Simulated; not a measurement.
# Si (I4_1/amd): cell relaxations under several functionals

Aim: cell relaxations under several functionals, for Si (I4_1/amd), run from a script.

Computed with an electronic-structure code through its Python package. The levels of theory stand in the script.

## (1) Starting point

It takes space group I4_1/amd (No. 141, tetragonal). Conventional cell: a = 4.743 Å, b = 4.743 Å, c = 2.659 Å, α = 90.00°, β = 90.00°, γ = 90.00°. Si (site symmetry -4m2) is surrounded by 6 Si at 2.46 to 2.66 Å.

No structure file is read: the coordinates are typed or built in the script.

## (2) Script

Input file lattice.py:

```python
# -*- coding: utf-8 -*-
"""Relaxed cell of Si under several functionals."""

import warnings

import dft
import numpy as np

def edges_and_angles(cell):
    cell = np.asarray(cell)
    a, b, c = np.linalg.norm(cell, axis=1)
    cosines = cell[1] @ cell[2] / (b * c), cell[0] @ cell[2] / (a * c), cell[0] @ cell[1] / (a * b)
    return (a, b, c, *np.degrees(np.arccos(cosines)))

warnings.simplefilter("ignore", dft.DeckWarning)

structure = (
    dft.Lattice.from_parameters(4.742745, 4.742745, 2.658531, alpha=90, beta=90, gamma=90)
    .space_group(141, hermann_mauguin="I41/amd", origin_choice=1)
    .atom("Si", (0.0, 0.5, 0.75))
    .primitive()
)

calculation = (
    structure.calculation()
    .kpoints(density=1.9)
    .occupations("Methfessel-Paxton")
    .basis(12 * dft.Ha)
    .accuracy("low")
    .scf(tolerance=1e-06, max_iterations=200, algorithm="density_mixing")
    .relax(cell=True, force_tolerance=0.05)
)

levels = [("r2scan", "none"), ("pbesol", "none"), ("pbe", "d4"), ("r2scan", "rvv10")]
print("level            a       b       c    alpha   beta  gamma  V/atom  steps")
for name, dispersion in levels:
    seen = []
    run = calculation.functional(name, dispersion=dispersion).session().plan()
    outcome = run.execute(on_event=lambda e: seen.append(e) if e["event"] == "relax_step" else None)
    cell = outcome.lattice.cell_ang
    label = name if dispersion == "none" else f"{name}+{dispersion}"
    print("{:13s} {:7.4f} {:7.4f} {:7.4f} {:6.2f} {:6.2f} {:6.2f}".format(label, *edges_and_angles(cell)), f"{abs(np.linalg.det(cell)) / len(outcome.lattice.sites):7.3f} {len(seen):5d}")
```

## (3) The input behind the calls

The package turns the script's settings into the engine's input (first run):

```yaml
crystal:
  lattice:
    a: 4.742745
    b: 4.742745
    c: 2.658531
    alpha: 90.0
    beta: 90.0
    gamma: 90.0
  space_group: 141
  setting:
    hermann_mauguin: I41/amd
    origin_choice: 1
  atoms:
    - { symbol: Si, position: [0.0, 0.5, 0.75] }
  reduce_to_primitive: true
accuracy: low
basis:
  ecutwfc: 326.536634951856
kpoints:
  mp_grid:
    kspacing: 0.5263157894736842
hamiltonian:
  xc: r2scan
  dispersion: none
scf:
  max_iter: 200
  algorithm: density_mixing
  convergence:
    dr2_threshold: 1.0e-06
  occupations:
    method: methfessel_paxton
relax:
  f_tol: 0.05
  cell: {}
```

## (4) The run

Launch:

```sh
> python lattice.py
```

Output:

```text
level            a       b       c    alpha   beta  gamma  V/atom  steps
r2scan         3.6831  3.6831  3.6831  96.81  96.81 139.71  15.166    10
pbesol         3.6704  3.6704  3.6704  96.75  96.75 139.90  14.959     8
pbe+d4         3.6508  3.6508  3.6508  96.77  96.77 139.82  14.741    10
r2scan+rvv10   3.6780  3.6780  3.6780  96.81  96.81 139.71  15.104    10
```

It took 28 s on 1 thread of Arm Neoverse V1, shared host; peak memory 0.39 GiB.

## (5) Run by run

The 4 runs, in the order started:

```csv
run,functional,dispersion,energy (eV/atom),final volume (Å³/atom),pressure (GPa),SCF cycles in all,CPU time (s)
1,r2scan,none,-638.6462,15.17,0.01,31,6.7
2,pbesol,none,-621.3138,14.96,0.00,24,3.1
3,pbe,d4,-635.9576,14.74,0.00,32,6
4,r2scan,rvv10,-638.2136,15.10,0.02,30,11
```

Energies are free energies F = E - TS of the smeared occupations. Totals hang on method, basis and potentials, so only like runs compare.

## (6) Path of the relaxation of run 1

Relaxation path:

```csv
step,energy from step 1 (eV/cell),largest force component (eV/Å),pressure (GPa),volume (Å³)
1,0.0000,0.0000,2.38,29.90
2,-0.0358,0.0000,1.10,30.23
3,-0.0877,0.0000,-1.96,30.83
4,-0.0977,0.0000,-0.24,30.36
5,-0.0981,0.0000,0.01,30.30
6,-0.0982,0.0000,-0.06,30.31
7,-0.0983,0.0000,0.00,30.30
8,-0.1046,0.0000,0.13,30.30
9,-0.1045,0.0000,0.01,30.33
10,-0.1046,0.0000,0.01,30.33
```

Step 1 is the start. Steps 8, 10 each repeat the geometry before them on a plane-wave basis chosen anew, so the energy can jump there without any move. Step 5 was tried and not accepted. The walk judges its steps with a correction for the finite basis (Pulay term) that this column leaves out, so accepted steps can climb here and lower ones be refused. The cutoff lies under the recommended one, as the log warns, so the cell and pressures carry a basis error.

Lengths and angles in the start's conventional setting:

|  | before | after | change |
| --- | --- | --- | --- |
| a (Å) | 4.743 | 4.890 | +3.1 % |
| b (Å) | 4.743 | 4.890 | +3.1 % |
| c (Å) | 2.659 | 2.537 | -4.6 % |
| volume (Å³/atom) | 14.95 | 15.17 | +1.4 % |
| shortest distance (Å) | 2.463 | 2.526 | +2.6 % |
| space group (0.01 Å) | I4_1/amd | I4_1/amd | same |

The run keeps the 16 symmetry operations of the start, so it could not have lowered the symmetry.

## (7) The relaxation of run 4, step by step

Step by step:

| step | E - E(step 1) (eV/cell) | largest force component (eV/Å) | pressure (GPa) | volume (Å³) |
| --- | --- | --- | --- | --- |
| 1 | 0.0000 | 0.0000 | 1.91 | 29.90 |
| 2 | -0.0357 | 0.0000 | 1.00 | 30.13 |
| 3 | -0.0925 | 0.0000 | -1.31 | 30.52 |
| 4 | -0.0976 | 0.0000 | -0.08 | 30.20 |
| 5 | -0.0977 | 0.0000 | -0.01 | 30.18 |
| 6 | -0.0978 | 0.0000 | -0.01 | 30.18 |
| 7 | -0.0978 | 0.0000 | 0.00 | 30.18 |
| 8 | -0.1031 | 0.0000 | 0.11 | 30.18 |
| 9 | -0.1029 | 0.0000 | 0.02 | 30.21 |
| 10 | -0.1031 | 0.0000 | 0.02 | 30.21 |

Step 1 is the start. Steps 8, 10 each repeat the geometry before them on a plane-wave basis chosen anew, so the energy can jump there without any move. Step 5 was tried and not accepted. The cutoff lies under the recommended one, as the log warns, so the cell and pressures carry a basis error.

Lengths and angles in the start's conventional setting:

|  | before | after | change |
| --- | --- | --- | --- |
| a (Å) | 4.743 | 4.883 | +3.0 % |
| b (Å) | 4.743 | 4.883 | +3.0 % |
| c (Å) | 2.659 | 2.534 | -4.7 % |
| volume (Å³/atom) | 14.95 | 15.10 | +1.0 % |
| shortest distance (Å) | 2.463 | 2.522 | +2.4 % |
| space group (0.01 Å) | I4_1/amd | I4_1/amd | same |

Forces and stress were held to the start's 16 operations: a distortion of lower symmetry was not tested.

## (8) What came out

| quantity | value |
| --- | --- |
| runs compared | 4 |
| Si (run 1): relaxed volume, space group | 15.17 Å³/atom, I4_1/amd |
| Si (run 2): relaxed volume, space group | 14.96 Å³/atom, I4_1/amd |
| Si (run 3): relaxed volume, space group | 14.74 Å³/atom, I4_1/amd |
| Si (run 4): relaxed volume, space group | 15.10 Å³/atom, I4_1/amd |

**Reading.** Runs 1, 2, 3, 4: each has a cutoff under the recommended one, so what rests on them isn't a property of the system. From smallest to largest: PBE+D4 (14.74 Å³ an atom, -1.4 % against the start), PBEsol (14.96 Å³ an atom, +0.1 % against the start), r2SCAN+RVV10 (15.10 Å³ an atom, +1.0 % against the start) and r2SCAN (15.17 Å³ an atom, +1.4 % against the start). The spread is 2.9 % in volume. Reading the output:
- The cutoff lies under the one recommended for these potentials.
- Forces vanish by symmetry, so the ions can't move, and the end may be a saddle.
- For a metal this k-point mesh is coarse: on a finer one energies can move by several to tens of meV an atom and pressures by half a GPa or more, differences at one mesh by less.
- The program warned that this SCF threshold is loose for forces or stresses.
- This isn't the structure that Si takes at ambient conditions. Whether this is the phase that is stable at ambient conditions was not tested.
